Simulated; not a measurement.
# C2H3Cl2Si radical: a spread of methods and bases

Aim: run C2H3Cl2Si radical under a spread of inputs, and see what each costs and gives.

Method: the settings change from run to run; program: unnamed code, Gaussian basis.

**1. The molecule**

The geometry comes from an earlier relaxation with PBE0-D4 in a triple-zeta def2 set; it is a stationary point, not always the lowest conformer.

8 atoms, charge 0, spin multiplicity 2.

Atoms are counted from 1 here; the program's logs count them from 0.

Bond lengths: C1–C2 1.302 Å, C1–H6 1.081 Å, C2–Si3 1.849 Å, C2–H7 1.096 Å, Si3–Cl4 2.046 Å, Si3–Cl5 2.046 Å, Si3–H8 1.473 Å. Angles: C2–C1–H6 140.4°, C1–C2–Si3 119.3°, C1–C2–H7 121.6°, Si3–C2–H7 119.1°, C2–Si3–Cl4 109.6°, C2–Si3–Cl5 109.6°, C2–Si3–H8 111.7°, Cl4–Si3–Cl5 108.1°, Cl4–Si3–H8 108.9°, Cl5–Si3–H8 108.9°.

**2. BHLYP/def2-TZVPP**

Set apart from the defaults: charge +1, multiplicity 1, D3(BJ) dispersion.

The input, in.yaml:

```yaml
crystal:
  periodic: [false, false, false]
  atoms:
    - {symbol: C, position_ang: [-0.467204, 1.549841, 0.659263]}
    - {symbol: C, position_ang: [-0.193615, 0.279140, 0.737886]}
    - {symbol: Si, position_ang: [0.301599, -0.635846, -0.791093]}
    - {symbol: Cl, position_ang: [-1.013128, -2.166627, -1.130880]}
    - {symbol: Cl, position_ang: [2.164150, -1.443534, -0.534591]}
    - {symbol: H, position_ang: [-0.772548, 2.376448, 1.285646]}
    - {symbol: H, position_ang: [-0.249630, -0.262110, 1.689032]}
    - {symbol: H, position_ang: [0.322478, 0.245591, -1.971064]}
basis:
  gaussian: {orbitals: def2-TZVPP}
total_charge: 1
hamiltonian: {xc: {name: BHLYP}, dispersion: d3bj}
output: {forces: true}
```

Run with:

```sh
> dft run in.yaml --threads 4 --pin off --events-out ev --progress --plain --max-ram 10444MiB
```

Standard output, shortened:

```text
Functional definition: BHLYP
  name "BHLYP"
  cite "Becke, J. Chem. Phys. 98, 1372 (1993) doi:10.1063/1.464304"
  cite "Becke, Phys. Rev. A 38, 3098 (1988) doi:10.1103/PhysRevA.38.3098"
  cite "Lee, Yang & Parr, Phys. Rev. B 37, 785 (1988) doi:10.1103/PhysRevB.37.785"
[...]
1617 factors; their error is unknown
[...]
mean field -35037.17674595 eV, -1287.5924963624 hartree, gradient 3.3e-5 eV, S^2 0.000000; 0 other end points of the search recorded, 0 dependent functions left out
[...]
reference -35037.17693591 eV, -1287.5925033431 hartree; 31, 31 occupied and 199, 199 virtual orbitals, 1617 factors
Total energy: -35037.54596022 eV, -1287.6060647363 hartree
Atom 0 at    -0.467204     1.549841     0.659263 Å, force     0.558767    -5.961898     4.223570 eV/Å
Atom 1 at    -0.193615     0.279140     0.737886 Å, force    -0.973677     5.214636    -1.114396 eV/Å
Atom 2 at     0.301599    -0.635846    -0.791093 Å, force     1.069234    -2.478121    -2.693484 eV/Å
Atom 3 at    -1.013128    -2.166627    -1.130880 Å, force     0.341463     0.888207     0.480495 eV/Å
Atom 4 at     2.164150    -1.443534    -0.534591 Å, force    -0.824624     0.622735     0.261794 eV/Å
Atom 5 at    -0.772548     2.376448     1.285646 Å, force     0.008890     1.372195    -1.703699 eV/Å
Atom 6 at    -0.249630    -0.262110     1.689032 Å, force    -0.056100     0.273061    -0.030849 eV/Å
Atom 7 at     0.322478     0.245591    -1.971064 Å, force    -0.123953     0.069185     0.576570 eV/Å
Dipole moment:    -0.575789     1.703845     1.003371 e Å
```

Run time: 4.3 s. Hardware: 4 threads of Arm Neoverse V2, shared host; peak memory 0.72 GiB.

Largest force 7.328 eV/Å.

**3. SPW92/6-31G***

This run has restricted open-shell orbitals, density fitting with def2-universal-jkfit.

in.yaml, as its differences from that of step 2:

```diff
@@ -12,5 +12,4 @@
 basis:
-  gaussian: {orbitals: def2-TZVPP}
-total_charge: 1
-hamiltonian: {xc: {name: BHLYP}, dispersion: d3bj}
-output: {forces: true}
+  gaussian: {orbitals: "6-31G*", fitting: {mean_field: def2-universal-jkfit}}
+magnetization: {spin_polarized: false, initial_magnetization: 1}
+hamiltonian: {xc: {name: SPW92}}
```

Launched as before.

Standard output:

```text
Functional definition: SPW92
  name "SPW92"
  cite "Dirac, Proc. Camb. Phil. Soc. 26, 376 (1930) doi:10.1017/S0305004100016108"
  cite "Slater, Phys. Rev. 81, 385 (1951) doi:10.1103/PhysRev.81.385"
  cite "Perdew & Wang, Phys. Rev. B 45, 13244 (1992) doi:10.1103/PhysRevB.45.13244"
  exchange = slater_x
  correlation = pw_c
588 factors; integrals over basis functions are off by at most 8.0e-2 eV
mean field evaluation 1: about -34906.3468 eV, gradient 4.5e1 eV
mean field evaluation 2: about -34906.3469 eV, gradient 4.5e1 eV
mean field evaluation 4: about -34911.4776 eV, gradient 8.4e0 eV
mean field evaluation 8: about -34911.6835 eV, gradient 1.7e-1 eV
mean field evaluation 16: about -34911.6837 eV, gradient 3.2e-5 eV
mean field -34911.68365327 eV, -1282.9807102687 hartree, gradient 3.2e-5 eV, S^2 0.750000; 1 other end points of the search recorded, 0 dependent functions left out
reference -34911.68368253 eV, -1282.9807113438 hartree; 32, 31 occupied and 61, 62 virtual orbitals, 588 factors
Total energy: -34911.68368253 eV, -1282.9807113438 hartree
```

Run time: 0.7 s. Hardware: 4 threads of Arm Neoverse V2, shared host.

**4. PBE0-DH/cc-pVTZ-DK**

Options: charge -1, multiplicity 1, the search for lower states set to full.

in.yaml, as its differences from that of step 3:

```diff
@@ -12,4 +12,6 @@
 basis:
-  gaussian: {orbitals: "6-31G*", fitting: {mean_field: def2-universal-jkfit}}
-magnetization: {spin_polarized: false, initial_magnetization: 1}
-hamiltonian: {xc: {name: SPW92}}
+  gaussian: {orbitals: cc-pVTZ-DK}
+total_charge: -1
+hamiltonian: {xc: {name: PBE0-DH}}
+scf: {lower_state_search: full}
+output: {forces: true}
```

Launched as before.

Standard output, shortened:

```text
Functional definition: PBE0-DH
  name "PBE0-DH"
  cite "Brémond & Adamo, J. Chem. Phys. 135, 024106 (2011) doi:10.1063/1.3604569"
  cite "Perdew, Burke & Ernzerhof, Phys. Rev. Lett. 77, 3865 (1996) doi:10.1103/PhysRevLett.77.3865"
[...]
1187 factors; integrals over basis functions are off by at most 9.9e-4 eV
[...]
mean field -35124.07568768 eV, -1290.7859735688 hartree, gradient 4.7e-6 eV, S^2 0.000000; 0 other end points of the search recorded, 0 dependent functions left out
17 core orbitals not correlated: weight in the atoms' cores, before any rotation towards them, 1.000 or more for the frozen orbitals, at most 0.000 for the correlated occupied ones
reference -35124.07570751 eV, -1290.7859742975 hartree; 15, 15 occupied and 172, 172 virtual orbitals, 1187 factors
second order -27.74099250 eV of doubles, -0.00000000 eV of singles
[...]
Total energy: -35127.54333158 eV, -1290.9134071314 hartree
Relativity: scalar
Atom 0 at    -0.467204     1.549841     0.659263 Å, force     0.082864     2.272770    -3.183418 eV/Å
Atom 1 at    -0.193615     0.279140     0.737886 Å, force     0.019316    -1.076701     1.196132 eV/Å
Atom 2 at     0.301599    -0.635846    -0.791093 Å, force    -0.805883     2.337645     1.461172 eV/Å
Atom 3 at    -1.013128    -2.166627    -1.130880 Å, force    -0.515176    -1.049396    -0.470124 eV/Å
Atom 4 at     2.164150    -1.443534    -0.534591 Å, force     1.034108    -0.696485    -0.179398 eV/Å
Atom 5 at    -0.772548     2.376448     1.285646 Å, force    -0.043308    -0.733879     1.116026 eV/Å
Atom 6 at    -0.249630    -0.262110     1.689032 Å, force     0.148392    -0.896353     0.292634 eV/Å
Atom 7 at     0.322478     0.245591    -1.971064 Å, force     0.079688    -0.157600    -0.233024 eV/Å
Dipole moment:     0.335749    -1.137634    -0.411580 e Å
```

Run time: 11 s. Hardware: 4 threads of Arm Neoverse V2, shared host; peak memory 0.65 GiB.

Largest force 3.912 eV/Å.

**5. wB97X/def2-SVP**

Options: coordinates scaled by 1.12, density fitting with cc-pVTZ-jkfit.

The input, in.yaml:

```yaml
crystal:
  periodic: [false, false, false]
  atoms:
    - {symbol: C, position_ang: [-0.523269, 1.735822, 0.738375]}
    - {symbol: C, position_ang: [-0.216849, 0.312636, 0.826433]}
    - {symbol: Si, position_ang: [0.337791, -0.712148, -0.886025]}
    - {symbol: Cl, position_ang: [-1.134703, -2.426623, -1.266585]}
    - {symbol: Cl, position_ang: [2.423848, -1.616758, -0.598742]}
    - {symbol: H, position_ang: [-0.865254, 2.661622, 1.439924]}
    - {symbol: H, position_ang: [-0.279586, -0.293564, 1.891716]}
    - {symbol: H, position_ang: [0.361175, 0.275062, -2.207592]}
basis:
  gaussian: {orbitals: def2-SVP, fitting: {mean_field: cc-pVTZ-jkfit}}
magnetization: {spin_polarized: true, initial_magnetization: 1}
hamiltonian: {xc: {name: wB97X}}
output: {forces: true}
```

Launched as before.

Standard output, shortened:

```text
Functional definition: wB97X
  name "wB97X"
  cite "Chai & Head-Gordon, J. Chem. Phys. 128, 084106 (2008) doi:10.1063/1.2834918"
  cite "Becke, J. Chem. Phys. 107, 8554 (1997) doi:10.1063/1.475007"
[...]
  # The coefficients of nought are those of the uniform gas.
[...]
      + exact_x_lr(omega)
[...]
      + integral(e_c_pw_opposite_spin*poly(b97_u_opposite, 1, cos1, cos2, cos3, cos4))
611 factors; integrals over basis functions are off by at most 2.0e-1 eV
611 factors; integrals over basis functions are off by at most 3.5e-7 eV
[...]
mean field -35030.70736805 eV, -1287.3547511097 hartree, gradient 7.0e-5 eV, S^2 0.810191; 0 other end points of the search recorded, 0 dependent functions left out
[...]
reference -35030.70734185 eV, -1287.3547501466 hartree; 32, 31 occupied and 65, 66 virtual orbitals, 611 factors
Total energy: -35030.70734185 eV, -1287.3547501466 hartree
Atom 0 at    -0.523269     1.735822     0.738375 Å, force     0.592314    -4.046960     1.734846 eV/Å
Atom 1 at    -0.216849     0.312636     0.826433 Å, force    -0.755153     3.253720     0.089767 eV/Å
Atom 2 at     0.337791    -0.712148    -0.886025 Å, force    -0.038109    -0.181783     0.423922 eV/Å
Atom 3 at    -1.134703    -2.426623    -1.266585 Å, force     1.970851     2.231241     0.534816 eV/Å
Atom 4 at     2.423848    -1.616758    -0.598742 Å, force    -2.774229     1.151249    -0.355751 eV/Å
Atom 5 at    -0.865254     2.661622     1.439924 Å, force     0.872901    -2.501843    -1.623452 eV/Å
Atom 6 at    -0.279586    -0.293564     1.891716 Å, force     0.149507     1.578958    -2.700580 eV/Å
Atom 7 at     0.361175     0.275062    -2.207592 Å, force    -0.018081    -1.484581     1.896432 eV/Å
Dipole moment:    -0.185097     0.595354     0.264261 e Å
```

Run time: 4.6 s. Hardware: 4 threads of Arm Neoverse V2, shared host; peak memory 0.44 GiB.

Largest force 4.443 eV/Å, dipole 3.25 D, ⟨S²⟩ 0.810.

**6. B2PLYP/def2-mTZVPP**

Set apart from the defaults: atoms shaken by 0.15 Å.

The input, in.yaml:

```yaml
crystal:
  periodic: [false, false, false]
  atoms:
    - {symbol: C, position_ang: [-0.481801, 1.343471, 0.252689]}
    - {symbol: C, position_ang: [-0.355151, 0.196710, 0.929156]}
    - {symbol: Si, position_ang: [0.242842, -0.687432, -0.804562]}
    - {symbol: Cl, position_ang: [-1.189628, -2.196297, -1.174991]}
    - {symbol: Cl, position_ang: [2.120917, -1.403129, -0.333231]}
    - {symbol: H, position_ang: [-0.905437, 2.261097, 1.059987]}
    - {symbol: H, position_ang: [-0.457001, -0.376860, 1.466179]}
    - {symbol: H, position_ang: [0.488271, 0.425929, -2.217612]}
basis:
  gaussian: {orbitals: def2-mTZVPP}
magnetization: {spin_polarized: true, initial_magnetization: 1}
hamiltonian: {xc: {name: B2PLYP}}
output: {forces: true}
```

Launched as before.

Standard output, shortened:

```text
Functional definition: B2PLYP
  name "B2PLYP"
  cite "Grimme, J. Chem. Phys. 124, 034108 (2006) doi:10.1063/1.2148954"
  cite "Becke, Phys. Rev. A 38, 3098 (1988) doi:10.1103/PhysRevA.38.3098"
  cite "Lee, Yang & Parr, Phys. Rev. B 37, 785 (1988) doi:10.1103/PhysRevB.37.785"
[...]
1222 factors; integrals over basis functions are off by at most 9.1e-4 eV
[...]
mean field -35022.26959226 eV, -1287.0446685686 hartree, gradient 6.4e-6 eV, S^2 0.778370; 0 other end points of the search recorded, 0 dependent functions left out
17 core orbitals not correlated: weight in the atoms' cores, before any rotation towards them, 1.000 or more for the frozen orbitals, at most 0.000 for the correlated occupied ones
reference -35022.26977037 eV, -1287.0446751141 hartree; 15, 14 occupied and 102, 103 virtual orbitals, 1222 factors
second order -23.11611830 eV of doubles, -0.00000000 eV of singles
[...]
Total energy: -35028.51112231 eV, -1287.2740405674 hartree
Atom 0 at    -0.481801     1.343471     0.252689 Å, force    -1.497952     0.055652     6.394047 eV/Å
Atom 1 at    -0.355151     0.196710     0.929156 Å, force     3.804674    19.152749   -22.458289 eV/Å
Atom 2 at     0.242842    -0.687432    -0.804562 Å, force    -0.050957     2.078756    -1.373824 eV/Å
Atom 3 at    -1.189628    -2.196297    -1.174991 Å, force     0.659148     0.476260    -0.040920 eV/Å
Atom 4 at     2.120917    -1.403129    -0.333231 Å, force     0.051404    -0.321684    -0.185962 eV/Å
Atom 5 at    -0.905437     2.261097     1.059987 Å, force     1.096550    -1.421342    -2.978294 eV/Å
Atom 6 at    -0.457001    -0.376860     1.466179 Å, force    -3.461395   -17.815257    18.158900 eV/Å
Atom 7 at     0.488271     0.425929    -2.217612 Å, force    -0.601472    -2.205136     2.484345 eV/Å
Dipole moment:    -0.105814     0.141298     0.234729 e Å
```

Wall time 11 s (4 threads of Arm Neoverse V2, shared host); peak memory 0.83 GiB.

Largest force 29.760 eV/Å, dipole 1.41 D, ⟨S²⟩ 0.778.

**7. r2SCANh/def2-SVPD**

Set apart from the defaults: atoms shaken by 0.03 Å, D4 dispersion.

The input, in.yaml:

```yaml
crystal:
  periodic: [false, false, false]
  atoms:
    - {symbol: C, position_ang: [-0.475095, 1.595516, 0.674357]}
    - {symbol: C, position_ang: [-0.199701, 0.283567, 0.742718]}
    - {symbol: Si, position_ang: [0.287023, -0.645211, -0.789900]}
    - {symbol: Cl, position_ang: [-1.035971, -2.122395, -1.184594]}
    - {symbol: Cl, position_ang: [2.100699, -1.443401, -0.586586]}
    - {symbol: H, position_ang: [-0.792846, 2.335810, 1.281527]}
    - {symbol: H, position_ang: [-0.208947, -0.323232, 1.719849]}
    - {symbol: H, position_ang: [0.334259, 0.212979, -1.947220]}
basis:
  gaussian: {orbitals: def2-SVPD}
magnetization: {spin_polarized: true, initial_magnetization: 1}
hamiltonian: {xc: {name: r2SCANh}, dispersion: d4}
```

The command is unchanged.

Standard output, shortened:

```text
Functional definition: r2SCANh
  name "r2SCANh"
  cite "Bursch, Neugebauer, Ehlert & Grimme, J. Chem. Phys. 156, 134105 (2022) doi:10.1063/5.0086040"
  cite "Furness, Kaplan, Ning, Perdew & Sun, J. Phys. Chem. Lett. 11, 8208 (2020) doi:10.1021/acs.jpclett.0c02405"
  cite "Furness, Kaplan, Ning, Perdew & Sun, J. Phys. Chem. Lett. 11, 9248 (2020) doi:10.1021/acs.jpclett.0c03077"
  parent r2scan
[...]
1310 factors; their error is unknown
[...]
mean field -35030.51173658 eV, -1287.3475617858 hartree, gradient 3.8e-5 eV, S^2 0.774963; 0 other end points of the search recorded, 0 dependent functions left out
reference -35030.51176369 eV, -1287.3475627820 hartree; 32, 31 occupied and 110, 111 virtual orbitals, 1310 factors
Total energy: -35030.57381907 eV, -1287.3498432749 hartree
```

It took 7.5 s on 4 threads of Arm Neoverse V2, shared host; peak memory 0.59 GiB.

⟨S²⟩ 0.775.

**8. revPBE/cc-pVDZ**

Options: a grid of angular degree 11, high accuracy.

The input, in.yaml:

```yaml
crystal:
  periodic: [false, false, false]
  atoms:
    - {symbol: C, position_ang: [-0.467204, 1.549841, 0.659263]}
    - {symbol: C, position_ang: [-0.193615, 0.279140, 0.737886]}
    - {symbol: Si, position_ang: [0.301599, -0.635846, -0.791093]}
    - {symbol: Cl, position_ang: [-1.013128, -2.166627, -1.130880]}
    - {symbol: Cl, position_ang: [2.164150, -1.443534, -0.534591]}
    - {symbol: H, position_ang: [-0.772548, 2.376448, 1.285646]}
    - {symbol: H, position_ang: [-0.249630, -0.262110, 1.689032]}
    - {symbol: H, position_ang: [0.322478, 0.245591, -1.971064]}
basis:
  gaussian: {orbitals: cc-pVDZ, final_grid: {core_spheres: 5, valence_spheres: 4, degree: 11}}
magnetization: {spin_polarized: true, initial_magnetization: 1}
hamiltonian: {xc: {name: revPBE}}
accuracy: high
```

The command is unchanged.

Standard output:

```text
Functional definition: revPBE
  name "revPBE"
  cite "Zhang & Yang, Phys. Rev. Lett. 80, 890 (1998) doi:10.1103/PhysRevLett.80.890"
  cite "Perdew, Burke & Ernzerhof, Phys. Rev. Lett. 77, 3865 (1996) doi:10.1103/PhysRevLett.77.3865"
  parameter kappa = 1.245
  parameter beta = 0.06672455060314922
  exchange = pbe_x(kappa = kappa, mu = beta*pi^2/3)
  correlation = pbe_c(beta = beta)
2235 factors; integrals over basis functions are off by at most 3.9e-9 eV
mean field evaluation 1: about -35033.4727 eV, gradient 3.1e1 eV
mean field evaluation 2: about -35026.4231 eV, gradient 4.6e1 eV
mean field evaluation 4: about -35039.0663 eV, gradient 2.3e0 eV
mean field evaluation 8: about -35039.0944 eV, gradient 1.6e-1 eV
mean field evaluation 16: about -35039.0947 eV, gradient 1.0e-4 eV
mean field -35039.09467305 eV, -1287.6629788832 hartree, gradient 1.7e-8 eV, S^2 0.758470; 0 other end points of the search recorded, 0 dependent functions left out
reference -35039.09467834 eV, -1287.6629790776 hartree; 32, 31 occupied and 65, 66 virtual orbitals, 2235 factors
Total energy: -35039.09467834 eV, -1287.6629790776 hartree
```

Wall time 1.5 s (4 threads of Arm Neoverse V2, shared host).

⟨S²⟩ 0.758.

**9. SVWN5/aug-cc-pVDZ**

Set apart from the defaults: restricted open-shell orbitals, atoms shaken by 0.08 Å.

The input, in.yaml:

```yaml
crystal:
  periodic: [false, false, false]
  atoms:
    - {symbol: C, position_ang: [-0.631624, 1.391452, 0.512461]}
    - {symbol: C, position_ang: [-0.333766, 0.285691, 0.719860]}
    - {symbol: Si, position_ang: [0.140315, -0.463890, -0.762435]}
    - {symbol: Cl, position_ang: [-1.066336, -2.053133, -1.300727]}
    - {symbol: Cl, position_ang: [2.186403, -1.429736, -0.580940]}
    - {symbol: H, position_ang: [-0.813244, 2.524545, 1.273452]}
    - {symbol: H, position_ang: [-0.429174, -0.226198, 1.708278]}
    - {symbol: H, position_ang: [0.320955, 0.345278, -2.067097]}
basis:
  gaussian: {orbitals: aug-cc-pVDZ}
magnetization: {spin_polarized: false, initial_magnetization: 1}
hamiltonian: {xc: {name: SVWN5}}
```

Launched as before.

Standard output:

```text
Functional definition: SVWN5
  name "SVWN5"
  cite "Dirac, Proc. Camb. Phil. Soc. 26, 376 (1930) doi:10.1017/S0305004100016108"
  cite "Slater, Phys. Rev. 81, 385 (1951) doi:10.1103/PhysRev.81.385"
  cite "Vosko, Wilk & Nusair, Can. J. Phys. 58, 1200 (1980) doi:10.1139/p80-159"
  exchange = slater_x
  correlation = vwn5_c
1627 factors; their error is unknown
mean field evaluation 1: about -34884.0146 eV, gradient 8.8e1 eV
mean field evaluation 2: about -34612.2610 eV, gradient 2.2e2 eV
mean field evaluation 4: about -34910.9618 eV, gradient 1.5e1 eV
mean field evaluation 8: about -34911.8390 eV, gradient 4.7e-1 eV
mean field evaluation 16: about -34911.7757 eV, gradient 2.3e-4 eV
mean field evaluation 32: about -34878.1106 eV, gradient 7.7e1 eV
mean field evaluation 64: about -34908.3686 eV, gradient 7.5e0 eV
mean field -34911.77572167 eV, -1282.9840937197 hartree, gradient 7.7e-5 eV, S^2 0.750000; 1 other end points of the search recorded, 0 dependent functions left out
reference -34911.77580258 eV, -1282.9840966933 hartree; 32, 31 occupied and 122, 123 virtual orbitals, 1627 factors
Total energy: -34911.77580258 eV, -1282.9840966933 hartree
```

It took 3.7 s on 4 threads of Arm Neoverse V2, shared host; peak memory 0.37 GiB.

**10. B2PLYP/aug-cc-pVDZ**

Options: atoms shaken by 0.15 Å.

The input, in.yaml:

```yaml
crystal:
  periodic: [false, false, false]
  atoms:
    - {symbol: C, position_ang: [-0.572142, 1.820957, 0.755805]}
    - {symbol: C, position_ang: [-0.376464, 0.261646, 0.788227]}
    - {symbol: Si, position_ang: [0.346183, -0.360787, -0.898048]}
    - {symbol: Cl, position_ang: [-1.236442, -2.121673, -1.233554]}
    - {symbol: Cl, position_ang: [1.839027, -1.409524, -0.201243]}
    - {symbol: H, position_ang: [-0.649930, 2.238537, 1.265069]}
    - {symbol: H, position_ang: [-0.320254, -0.313417, 1.586742]}
    - {symbol: H, position_ang: [0.167353, 0.295471, -2.062297]}
basis:
  gaussian: {orbitals: aug-cc-pVDZ}
magnetization: {spin_polarized: true, initial_magnetization: 1}
hamiltonian: {xc: {name: B2PLYP}}
```

Launched as before.

Standard output, shortened:

```text
Functional definition: B2PLYP
  name "B2PLYP"
  cite "Grimme, J. Chem. Phys. 124, 034108 (2006) doi:10.1063/1.2148954"
  cite "Becke, Phys. Rev. A 38, 3098 (1988) doi:10.1103/PhysRevA.38.3098"
  cite "Lee, Yang & Parr, Phys. Rev. B 37, 785 (1988) doi:10.1103/PhysRevB.37.785"
[...]
1541 factors; integrals over basis functions are off by at most 5.9e-4 eV
[...]
mean field -35015.64052090 eV, -1286.8010546894 hartree, gradient 2.7e-6 eV, S^2 1.122465; 1 other end points of the search recorded, 0 dependent functions left out
17 core orbitals not correlated: weight in the atoms' cores, before any rotation towards them, 1.000 or more for the frozen orbitals, at most 0.000 for the correlated occupied ones
reference -35015.64075308 eV, -1286.8010632219 hartree; 15, 14 occupied and 122, 123 virtual orbitals, 1541 factors
second order -20.71054788 eV of doubles, -0.00000000 eV of singles
Total energy: -35021.23260101 eV, -1287.0065598430 hartree
```

Wall time 9.5 s (4 threads of Arm Neoverse V2, shared host); peak memory 0.66 GiB.

⟨S²⟩ 1.122. The spin excess of 0.37 shows a contaminated determinant.

**11. The runs in one table**

```tsv
level	charge	multiplicity	geometry	functions	energy (eV)	time
BHLYP/def2-TZVPP	1	1	relaxed	230	-35037.546	4.3 s
SPW92/6-31G*	0	2	relaxed	93	-34911.684	0.7 s
PBE0-DH/cc-pVTZ-DK	-1	1	relaxed	204	-35127.543	11 s
wB97X/def2-SVP	0	2	scaled	97	-35030.707	4.6 s
B2PLYP/def2-mTZVPP	0	2	shaken	134	-35028.511	11 s
r2SCANh/def2-SVPD	0	2	shaken	142	-35030.574	7.5 s
revPBE/cc-pVDZ	0	2	relaxed	97	-35039.095	1.5 s
SVWN5/aug-cc-pVDZ	0	2	shaken	154	-34911.776	3.7 s
B2PLYP/aug-cc-pVDZ	0	2	shaken	154	-35021.233	9.5 s
```

**12. Summary of results**

| quantity | value |
| --- | --- |
| runs | 9 |
| quickest | SPW92/6-31G*, 0.7 s |
| slowest | PBE0-DH/cc-pVTZ-DK, 11 s |
| spread of total energies, same state and geometry | 127.4 eV |

In words: PBE0-DH/cc-pVTZ-DK took 16 times as long as SPW92/6-31G*. The jobs differ in tasks and options as well as level. The totals spread over 127 eV; they can't be compared across methods or bases.
